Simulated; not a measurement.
# NaNb: what a guessed cell relaxes into, part 2 of 2

Where does this trial cell of NaNb go when cell and atoms are let free?

DFT PBE, scalar-relativistic, plane waves, PAW. The steps go on from the part before.

### Step 4. Full relaxation

input.yaml reads:

```yaml
crystal:
  lattice:
    - [3.42930935, 0.0, 0.0]
    - [0.0, 3.42930935, 0.0]
    - [0.0, 0.0, 3.42930935]
  atoms:
    - { symbol: Na, position: [0.0, 0.0, 0.0] }
    - { symbol: Nb, position: [0.5, 0.5, 0.5] }
basis:
  ecutwfc: 420
kpoints:
  mp_grid: { grid: [16, 16, 16] }
hamiltonian:
  xc: pbe
scf:
  occupations: { method: gaussian, width: 0.1 }
output:
  forces: true
  stress: true
  eigenvalues: true
relax:
  adjacent_minimum: "off"
  f_tol: 0.01
  max_steps: 80
  cell: { stress_tol: 0.05 }
```

The run is started by

```console
dft run input.yaml --threads 1 --pin off --max-ram 2560MiB --backend cpu --events-out ev --progress --plain --runs-dir out
```

Output:

```text
Warning: RAYON_NUM_THREADS=1 ignored (pool sized by the plan → 1); use --threads N
Engine: dft, aarch64-unknown-linux-gnu
Pseudopotentials: kind: paw
Pseudopotential: Na, paw, valence charge 9, recommended cutoff 420 eV (normal), Na.paw
Pseudopotential: Nb, paw, valence charge 13, recommended cutoff 420 eV (normal), Nb.paw
Functional definition: PBE
  parameter kappa = 0.804
  parameter beta = 0.06672455060314922
  exchange = pbe_x(kappa = kappa, mu = beta*pi^2/3)
  correlation = pbe_c(beta = beta)
Crystal: 2 atoms, lattice volume = 40.329 Å³
Basis set: ecut = 420 eV, 751 PW (Γ), exchange–correlation on 48×48×48 points (8 copies of the dense FFT grid, shifted against one another)
Bands: 15, of which v1, the nominal top of the filled ones, is band 11 counted from 1 (10 counted from 0)
Symmetry: 48 space group operations
Space group: Pm-3m (ITA 221), of the structure as read, at distance tolerance 3.4e-5 Å
k-points: 165 of 4096
Non-local potential: Na, projectors of the file, l = 0: 3, l = 1: 2, l = 2: 1
Non-local potential: Nb, projectors of the file, l = 0: 3, l = 1: 2, l = 2: 2, l = 3: 1
PAW form: soft (Blöchl's): semilocal exchange-correlation on the pseudo side does not see the compensation charge
PAW one-centre angular grid: Na, 110 points (default); XC on 64 Gauss nodes
PAW one-centre angular grid: Nb, 590 points (default); XC on 64 Gauss nodes
Initial density: superposition of atomic densities (neutral atoms: chi_scale 0, normalization atom), corrected by the library's trained network
Initial wavefunctions: pseudopotential atomic-orbital guess
Functional: x = pbe(κ = 0.804, μ = 0.2195149727645171), c = pbe(β = 0.06672455060314922)
SCF iter   1: F=—  HF=-6035.632730 eV  |F-HF|=—  |Δ(HF+E_count)|=         —  Δρ=2.28e-3  dr2=1.71e-3  ethr=1.77e-3  ⟨swp⟩=5.0  Hψ=11616  notcnv=0
preconditioner: auto → none  [metal: Δε(μ)=0.005 eV  Ē_g=3.349 eV  σ=0.100 eV  W_gap=0.03  n_scr=6 (ndim 8)  ℏωp=14.3 eV  f_vac=0.000  D(μ)=2.80/eV (n_scr^D=26)  sad-step TF]
SCF iter   2: F=—  HF=-6035.632988 eV  |F-HF|=—  |Δ(HF+E_count)|=   2.58e-4  Δρ=1.39e-3  dr2=7.46e-4  ethr=7.79e-6  ⟨swp⟩=1.8  Hψ=4244  notcnv=0
SCF iter   3: F=—  HF=-6035.632972 eV  |F-HF|=—  |Δ(HF+E_count)|=   1.62e-5  Δρ=6.85e-4  dr2=2.92e-4  ethr=3.39e-6  ⟨swp⟩=2.0  Hψ=2965  notcnv=0
SCF iter   4: F=—  HF=-6035.632885 eV  |F-HF|=—  |Δ(HF+E_count)|=   8.71e-5  Δρ=1.27e-4  dr2=2.69e-6  ethr=1.33e-6  ⟨swp⟩=2.1  Hψ=3357  notcnv=0
SCF iter   5: F=—  HF=-6035.632877 eV  |F-HF|=—  |Δ(HF+E_count)|=   7.85e-6  Δρ=3.84e-5  dr2=2.52e-7  ethr=1.22e-8  ⟨swp⟩=2.6  Hψ=4098  notcnv=0
SCF iter   6: F=-6035.632877 eV  HF=-6035.632877 eV  |F-HF|=9.90e-9  |Δ(HF+E_count)|=   3.73e-8  Δρ=8.17e-6  dr2=1.47e-8  ethr=4.55e-10  ⟨swp⟩=4.2  Hψ=7807  notcnv=0
SCF 1 converged in 6 iterations: F = -6035.632877 eV  dr2 = 1.47e-8
relax step   1: F+E_penalty+E_count = -6035.63287690 eV  Δ(F+E_penalty+E_count) = +0.000e0 eV  max|allowed force component| = 1.374e-29 eV/Å  Δτ_max = 0.0000 Å  P = +0.769 GPa  Ω = 40.329 Å³  (6 SCF iters, dr2 threshold 1.00e-7 eV, accepted)
Crystal: 2 atoms, lattice volume = 41.010 Å³
Basis set: ecut = 420 eV, 799 PW (Γ), exchange–correlation on 48×48×48 points (8 copies of the dense FFT grid, shifted against one another)
Initial density: handed on by an earlier stage of this run
Initial wavefunctions: those handed on with the density
iter 1 solved again at ethr=1.04e-6 eV; its pass at ethr=3.10e-3 eV (dr2=2.29e-4 eV) is discarded
SCF iter   1: F=—  HF=-6035.633927 eV  |F-HF|=—  |Δ(HF+E_count)|=         —  Δρ=7.13e-4  dr2=2.62e-4  ethr=1.04e-6  ⟨swp⟩=1.9  Hψ=14534  notcnv=0
preconditioner: auto → none  [metal: Δε(μ)=0.004 eV  Ē_g=3.286 eV  σ=0.100 eV  W_gap=0.02  n_scr=6 (ndim 8)  ℏωp=14.2 eV  f_vac=0.000  D(μ)=2.85/eV (n_scr^D=26)]
SCF iter   2: F=—  HF=-6035.633895 eV  |F-HF|=—  |Δ(HF+E_count)|=   3.17e-5  Δρ=3.71e-4  dr2=4.86e-5  ethr=1.04e-6  ⟨swp⟩=2.0  Hψ=3696  notcnv=0
SCF iter   3: F=—  HF=-6035.633890 eV  |F-HF|=—  |Δ(HF+E_count)|=   5.37e-6  Δρ=1.78e-4  dr2=8.64e-6  ethr=2.21e-7  ⟨swp⟩=2.2  Hψ=3159  notcnv=0
SCF iter   4: F=—  HF=-6035.633891 eV  |F-HF|=—  |Δ(HF+E_count)|=   1.20e-6  Δρ=4.80e-5  dr2=6.68e-7  ethr=3.93e-8  ⟨swp⟩=1.0  Hψ=2475  notcnv=0
SCF iter   5: F=-6035.633891 eV  HF=-6035.633891 eV  |F-HF|=2.64e-9  |Δ(HF+E_count)|=   1.15e-7  Δρ=7.06e-6  dr2=1.11e-8  ethr=9.09e-10  ⟨swp⟩=4.7  Hψ=8942  notcnv=0
SCF 2 converged in 5 iterations: F = -6035.633891 eV  dr2 = 1.11e-8
relax step   2: F+E_penalty+E_count = -6035.63389140 eV  Δ(F+E_penalty+E_count) = -1.014e-3 eV  max|allowed force component| = 4.848e-31 eV/Å  Δτ_max = 0.0000 Å  P = -0.244 GPa  Ω = 41.010 Å³  energy of the carried Pulay correction = -7.043e-5 eV  (5 SCF iters, dr2 threshold 2.00e-7 eV, accepted)
Crystal: 2 atoms, lattice volume = 40.844 Å³
iter 1 solved again at ethr=6.03e-8 eV; its pass at ethr=3.10e-3 eV (dr2=1.33e-5 eV) is discarded
SCF iter   1: F=—  HF=-6035.634039 eV  |F-HF|=—  |Δ(HF+E_count)|=         —  Δρ=1.68e-4  dr2=1.49e-5  ethr=6.03e-8  ⟨swp⟩=2.0  Hψ=14023  notcnv=0
preconditioner: auto → none  [metal: Δε(μ)=0.003 eV  Ē_g=3.304 eV  σ=0.100 eV  W_gap=0.02  n_scr=6 (ndim 8)  ℏωp=14.2 eV  f_vac=0.000  D(μ)=2.83/eV (n_scr^D=26)]
SCF iter   2: F=—  HF=-6035.634038 eV  |F-HF|=—  |Δ(HF+E_count)|=   1.07e-6  Δρ=8.72e-5  dr2=2.66e-6  ethr=6.03e-8  ⟨swp⟩=2.0  Hψ=3771  notcnv=0
SCF iter   3: F=—  HF=-6035.634038 eV  |F-HF|=—  |Δ(HF+E_count)|=   4.68e-7  Δρ=4.16e-5  dr2=4.69e-7  ethr=1.21e-8  ⟨swp⟩=2.2  Hψ=3211  notcnv=0
SCF iter   4: F=-6035.634038 eV  HF=-6035.634038 eV  |F-HF|=2.67e-9  |Δ(HF+E_count)|=   5.95e-8  Δρ=1.04e-5  dr2=2.99e-8  ethr=6.77e-10  ⟨swp⟩=4.0  Hψ=7252  notcnv=0
SCF 3 converged in 4 iterations: F = -6035.634038 eV  dr2 = 2.99e-8
relax step   3: F+E_penalty+E_count = -6035.63403780 eV  Δ(F+E_penalty+E_count) = -1.464e-4 eV  max|allowed force component| = 7.001e-30 eV/Å  Δτ_max = 0.0000 Å  P = -0.005 GPa  Ω = 40.844 Å³  energy of the carried Pulay correction = -5.336e-5 eV  (4 SCF iters, dr2 threshold 1.49e-7 eV, accepted)
Initial wavefunctions: pseudopotential atomic-orbital guess (no wavefunctions were taken with the density)
iter 1 solved again at ethr=7.16e-9 eV; its pass at ethr=3.10e-3 eV (dr2=1.57e-6 eV) is discarded
SCF iter   1: F=—  HF=-6035.634014 eV  |F-HF|=—  |Δ(HF+E_count)|=         —  Δρ=1.87e-4  dr2=3.32e-7  ethr=7.16e-9  ⟨swp⟩=3.6  Hψ=19557  notcnv=0
preconditioner: auto → none  [metal: Δε(μ)=0.003 eV  Ē_g=3.303 eV  σ=0.100 eV  W_gap=0.02  n_scr=6 (ndim 8)  ℏωp=14.2 eV  f_vac=0.000  D(μ)=2.83/eV (n_scr^D=26)]
SCF iter   2: F=—  HF=-6035.634071 eV  |F-HF|=—  |Δ(HF+E_count)|=   5.69e-5  Δρ=9.36e-5  dr2=9.63e-8  ethr=1.51e-9  ⟨swp⟩=2.0  Hψ=3450  notcnv=0
SCF iter   3: F=—  HF=-6035.634090 eV  |F-HF|=—  |Δ(HF+E_count)|=   1.85e-5  Δρ=1.37e-5  dr2=5.93e-8  ethr=4.38e-10  ⟨swp⟩=2.0  Hψ=3826  notcnv=0
SCF iter   4: F=—  HF=-6035.634090 eV  |F-HF|=—  |Δ(HF+E_count)|=   1.85e-7  Δρ=1.21e-6  dr2=9.38e-11  ethr=2.70e-10  ⟨swp⟩=2.2  Hψ=3295  notcnv=0
SCF iter   5: F=-6035.634090 eV  HF=-6035.634090 eV  |F-HF|=3.73e-11  |Δ(HF+E_count)|=   2.11e-9  Δρ=2.44e-7  dr2=8.10e-12  ethr=1.00e-12  ⟨swp⟩=5.0  Hψ=9882  notcnv=0
SCF 4 converged in 5 iterations: F = -6035.634090 eV  dr2 = 8.10e-12
relax step   4: F+E_penalty+E_count = -6035.63408979 eV  Δ(F+E_penalty+E_count) = -5.199e-5 eV  max|allowed force component| = 3.681e-30 eV/Å  Δτ_max = 0.0000 Å  P = -0.005 GPa  Ω = 40.844 Å³  stress off target by 5.49e-3 GPa  SCF on the basis re-selected at this cell (its energy is not comparable with the rows above)  (5 SCF iters)
basis re-selected at this cell: Δ(F+E_penalty+E_count) = -5.199e-5 eV, ΔP = -0.001 GPa vs the last step (what re-selecting the basis moved, of the pressure what is left beyond the Pulay correction that the steps carried, after the strain that the cell walked since its last selection, with what the two solves' SCF thresholds leave and, on support functions, any second-order correction that the steps lacked; it is no measure of the basis error at this ecutwfc). This SCF's stress stands 5.49e-3 GPa from its target on what of the cell is left free (relax.cell.stress_tol is 5.00e-2 GPa) and its largest allowed force component is 3.68e-30 eV/Å (relax.f_tol is 1.00e-2 eV/Å): within both
SCF converged after 5 iterations
Free energy (F): -6035.634090 eV
Harris-Foulkes:  -6035.634090 eV  (|F-HF|=3.73e-11)
Internal energy: -6035.619927 eV  (E = F + TS)
E sigma→0 (E₀):  -6035.627009 eV
Entropy (-TS):   -0.014162 eV (-7.081 meV/atom)
Fermi energy:    9.987110 eV
--- Per-component energies (eV) ---
  E_band       = -327.686891
  E_kinetic    = 510.725249
  E_local      = -2051.400501  (includes V_loc(G=0)·N_el)
  E_nonlocal   = 238.064472
  E_hartree    = 690.463171
  E_xc         = -211.606280
  E_vxc        = -259.142107  (∫ρ·V_xc dr)
  E_paw        = -3336.609379  (= ΣΔE_a)
  E_vpaw       = -146.860338  (= ΣTr[D̂ρ^β])
  E_aug_tail   = -0.000013  (compensation charges beyond the density's cutoff)
  E_ewald      = -1875.256645
  E_smearing   = -0.014162  (= −TS)
  E_closure    = -0.000000  (closes the sum)
  Σ components = -6035.634090   (vs F -6035.634090, Δ=0.00e0)
--- Forces (eV/Å), atoms counted from 1 ---
  atom   1  Na    -0.00000000     0.00000000    -0.00000000
  atom   2  Nb     0.00000000     0.00000000     0.00000000
  max |Σ_I F_I| component: 7.36e-30 eV/Å
--- Stress (GPa, compression-positive) ---
       -0.005486      -0.000000       0.000000
       -0.000000      -0.005486       0.000000
        0.000000       0.000000      -0.005486
  P = ⅓ Tr σ = -0.0055 GPa (-0.055 kbar)
--- Band table (eV; the first three rows and the last of 165) ---
  k-point 0: bands = ["-45.2520", "-41.1515", "-21.2135", "-21.2135", "-21.2135", "-13.0822", "-13.0822", "-13.0822", "4.9570", "8.3885", "8.3885", "11.6715", "11.6715", "11.6715", "17.9706"]
  k-point 1: bands = ["-45.2516", "-41.1514", "-21.2193", "-21.2129", "-21.2129", "-13.0847", "-13.0823", "-13.0823", "5.0183", "8.4062", "8.4252", "11.6138", "11.6138", "11.6774", "17.6308"]
  k-point 2: bands = ["-45.2504", "-41.1513", "-21.2360", "-21.2113", "-21.2113", "-13.0919", "-13.0824", "-13.0824", "5.1981", "8.4574", "8.5296", "11.4574", "11.4574", "11.6943", "16.8674"]
  k-point 164: bands = ["-45.2208", "-41.1453", "-21.3334", "-21.3334", "-21.3334", "-13.1345", "-13.1345", "-13.1345", "8.5713", "8.5713", "8.5713", "12.7632", "12.7632", "14.1884", "14.1884"]
--- Relaxed structure (3 steps of the walk, 3 accepted, 1 SCFs on fresh bases) ---
  F+E_penalty+E_count = -6035.63408979 eV   max|allowed force component| = 3.681e-30 eV/Å   (the final SCF, on the basis selected at the relaxed cell)
  cell:  # Å, volume = 40.8440 Å³
    - [3.4438369831615105, 7.222237291452134e-35, -6.419766481290786e-35]
    - [2.0061770254033704e-34, 3.4438369831615105, -6.419766481290786e-35]
    - [-6.419766481290786e-35, -6.419766481290786e-35, 3.4438369831615105]
  atoms:
    - { symbol: Na, position: [-1.462522640215055e-37, -1.0968919799271835e-37, -1.0641252737510769e-48] }
    - { symbol: Nb, position: [0.5, 0.5, 0.5] }
```

Run time: 15 s. Hardware: 1 thread of Arm Neoverse V2, shared host; peak memory 0.38 GiB.

The steps of the relaxation:

| step | energy from step 1 (eV/cell) | largest force component (eV/Å) | pressure (GPa) | volume (Å³) |
| --- | --- | --- | --- | --- |
| 1 | 0.0000 | 0.0000 | 0.77 | 40.33 |
| 2 | -0.0010 | 0.0000 | -0.24 | 41.01 |
| 3 | -0.0012 | 0.0000 | 0.00 | 40.84 |
| 4 | -0.0012 | 0.0000 | -0.01 | 40.84 |

Step 1 is the start. Step 4 repeats the geometry before it on a plane-wave basis chosen anew for that cell, so its energy need not be comparable with the rows above.

|  | before | after | change |
| --- | --- | --- | --- |
| a (Å) | 3.429 | 3.444 | +0.4 % |
| b (Å) | 3.429 | 3.444 | +0.4 % |
| c (Å) | 3.429 | 3.444 | +0.4 % |
| volume (Å³/atom) | 20.16 | 20.42 | +1.3 % |
| shortest distance (Å) | 2.970 | 2.982 | +0.4 % |
| space group (0.01 Å) | Pm-3m | Pm-3m | same |

Forces and stress were held to the start's 48 operations: a distortion of lower symmetry was not tested.

### Step 5. Changed: xc_grid 4, mp_grid.grid [5, 5, 5], xc lda

input.yaml reads:

```yaml
crystal:
  lattice:
    - [3.4438369832, 0.0, 0.0]
    - [0.0, 3.4438369832, 0.0]
    - [0.0, 0.0, 3.4438369832]
  atoms:
    - { symbol: Na, position: [0.0, 0.0, 0.0] }
    - { symbol: Nb, position: [0.5, 0.5, 0.5] }
basis:
  ecutwfc: 420
  xc_grid: 4
kpoints:
  mp_grid: { grid: [5, 5, 5] }
hamiltonian:
  xc: lda
scf:
  occupations: { method: gaussian, width: 0.1 }
output:
  forces: true
  eigenvalues: true
  stress: true
```

The run is started by

```console
dft run input.yaml --threads 1 --pin off --max-ram 2560MiB --backend cpu --events-out ev --progress --plain --runs-dir out
```

Output:

```text
Warning: RAYON_NUM_THREADS=1 ignored (pool sized by the plan → 1); use --threads N
[... 4 set-up lines as earlier in the session ...]
Functional definition: SPW92
  exchange = slater_x
  correlation = pw_c
Crystal: 2 atoms, lattice volume = 40.844 Å³
Basis set: ecut = 420 eV, 799 PW (Γ), exchange–correlation on 96×96×96 points (64 copies of the dense FFT grid, shifted against one another)
Bands: 15, of which v1, the nominal top of the filled ones, is band 11 counted from 1 (10 counted from 0)
[... 2 set-up lines as earlier in the session ...]
k-points: 10 of 125
[... 3 set-up lines as earlier in the session ...]
PAW frozen core: Na, regenerated for the run's functional, and the local potential with it (the file was generated under x = pbe(κ = 0.804, μ = 0.2195149727645171), c = pbe(β = 0.06672455060314922))
PAW frozen core: Nb, regenerated for the run's functional, and the local potential with it (the file was generated under x = pbe(κ = 0.804, μ = 0.2195149727645171), c = pbe(β = 0.06672455060314922))
[... 4 set-up lines as earlier in the session ...]
Functional: x = slater, c = lda
SCF iter   1: F=—  HF=-5906.067158 eV  |F-HF|=—  |Δ(HF+E_count)|=         —  Δρ=7.98e-3  dr2=1.14e-2  ethr=1.77e-3  ⟨swp⟩=5.4  Hψ=731  notcnv=0
preconditioner: auto → none  [insulator: Δε(μ)=0.264 eV  Ē_g=3.317 eV  σ=0.100 eV  W_gap=0.66  n_scr=6 (ndim 8)  ℏωp=14.2 eV  f_vac=0.000  D(μ)=3.32/eV (n_scr^D=32)  ε∞_Penn≈19.4]
SCF iter   2: F=—  HF=-5906.060343 eV  |F-HF|=—  |Δ(HF+E_count)|=   6.81e-3  Δρ=2.11e-3  dr2=5.66e-4  ethr=5.19e-5  ⟨swp⟩=2.1  Hψ=333  notcnv=0
SCF iter   3: F=—  HF=-5906.060224 eV  |F-HF|=—  |Δ(HF+E_count)|=   1.19e-4  Δρ=7.79e-4  dr2=8.75e-5  ethr=2.57e-6  ⟨swp⟩=2.0  Hψ=166  notcnv=0
SCF iter   4: F=—  HF=-5906.060218 eV  |F-HF|=—  |Δ(HF+E_count)|=   5.96e-6  Δρ=2.68e-4  dr2=3.93e-5  ethr=3.98e-7  ⟨swp⟩=2.0  Hψ=260  notcnv=0
SCF iter   5: F=—  HF=-5906.060206 eV  |F-HF|=—  |Δ(HF+E_count)|=   1.17e-5  Δρ=2.64e-5  dr2=1.61e-7  ethr=1.79e-7  ⟨swp⟩=2.0  Hψ=180  notcnv=0
SCF iter   6: F=-5906.060206 eV  HF=-5906.060206 eV  |F-HF|=3.65e-10  |Δ(HF+E_count)|=   4.39e-8  Δρ=2.10e-6  dr2=8.61e-10  ethr=4.55e-10  ⟨swp⟩=4.6  Hψ=565  notcnv=0
SCF 1 converged in 6 iterations: F = -5906.060206 eV  dr2 = 8.61e-10
SCF converged after 6 iterations
Free energy (F): -5906.060206 eV
Harris-Foulkes:  -5906.060206 eV  (|F-HF|=3.65e-10)
Internal energy: -5906.043547 eV  (E = F + TS)
E sigma→0 (E₀):  -5906.051877 eV
Entropy (-TS):   -0.016660 eV (-8.330 meV/atom)
Fermi energy:    9.540020 eV
--- Per-component energies (eV) ---
  E_band       = -332.313458
  E_kinetic    = 510.570926
  E_local      = -2055.690459  (includes V_loc(G=0)·N_el)
  E_nonlocal   = 244.006178
  E_hartree    = 688.797234
  E_xc         = -209.187698
  E_vxc        = -257.858454  (∫ρ·V_xc dr)
  E_paw        = -3209.849669  (= ΣΔE_a)
  E_vpaw       = -150.936133  (= ΣTr[D̂ρ^β])
  E_aug_tail   = 0.000002  (compensation charges beyond the density's cutoff)
  E_ewald      = -1875.256645
  E_core_change = 0.566584  (= ΣΔE_core)
  E_smearing   = -0.016660  (= −TS)
  E_closure    = -0.000000  (closes the sum)
  Σ components = -5906.060206   (vs F -5906.060206, Δ=0.00e0)
--- Forces (eV/Å), atoms counted from 1 ---
  atom   1  Na     0.00000000     0.00000000     0.00000000
  atom   2  Nb     0.00000000    -0.00000000    -0.00000000
  max |Σ_I F_I| component: 1.79e-29 eV/Å
--- Stress (GPa, compression-positive) ---
       -5.175800       0.000000       0.000000
        0.000000      -5.175800       0.000000
        0.000000       0.000000      -5.175800
  P = ⅓ Tr σ = -5.1758 GPa (-51.758 kbar)
--- Band table (eV; the first three rows and the last of 10) ---
  k-point 0: bands = ["-45.3978", "-40.8920", "-21.3987", "-21.3987", "-21.3987", "-13.4180", "-13.4180", "-13.4180", "4.6578", "8.1461", "8.1461", "11.3539", "11.3539", "11.3539", "17.6128"]
  k-point 1: bands = ["-45.3940", "-40.8915", "-21.4520", "-21.3935", "-21.3935", "-13.4410", "-13.4185", "-13.4185", "5.2553", "8.3118", "8.4755", "10.8766", "10.8766", "11.4095", "15.4896"]
  k-point 2: bands = ["-45.3879", "-40.8907", "-21.5373", "-21.3850", "-21.3850", "-13.4778", "-13.4193", "-13.4193", "6.5844", "8.6102", "8.8160", "10.2584", "10.2584", "11.5020", "13.3966"]
  k-point 9: bands = ["-45.3693", "-40.8861", "-21.5104", "-21.5085", "-21.5085", "-13.4654", "-13.4654", "-13.4627", "8.2084", "8.5114", "8.5114", "11.4603", "11.4603", "12.1996", "15.0055"]
```

It took 0.57 s on 1 thread of Arm Neoverse V2, shared host; peak memory 0.26 GiB.

```tsv
run	ending	energy change	pressure (GPa)	gap (eV)	force (eV/Å)	cycles	time
step 4	converged	-	0.0	0.00	0.00	-	15 s
variant	converged	not comparable	-5.2	0.00	0.00	6	0.57 s
```

After a change of functional the difference of the totals has no physical meaning; the pressure goes from 0.0 to -5.2 GPa. The numerical grids and k-point mesh changed too.

### Step 6. What came out

What follows sums up all 2 parts. Changes of volume or cell count from the first structure of part 1.

| quantity | value |
| --- | --- |
| symmetry at the end (tolerance 0.05 Å) | space group Pm-3m (No. 221) |
| conventional cell | a = 3.444 Å, b = 3.444 Å, c = 3.444 Å, α = 90.00°, β = 90.00°, γ = 90.00° |
| volume | 20.42 Å³/atom |
| energy over the elements | +1.54 eV/atom |
| gap on the mesh | none (metal) |

**Reading.** The space group Pm-3m (No. 221) is kept, and the volume per atom grows by 1.3 % from the first guess. The formation energy is positive, so the separate elements lie lower. No finished test with a distortion of lower symmetry is shown, so the end may be a saddle point. Other magnetic orders were not searched.
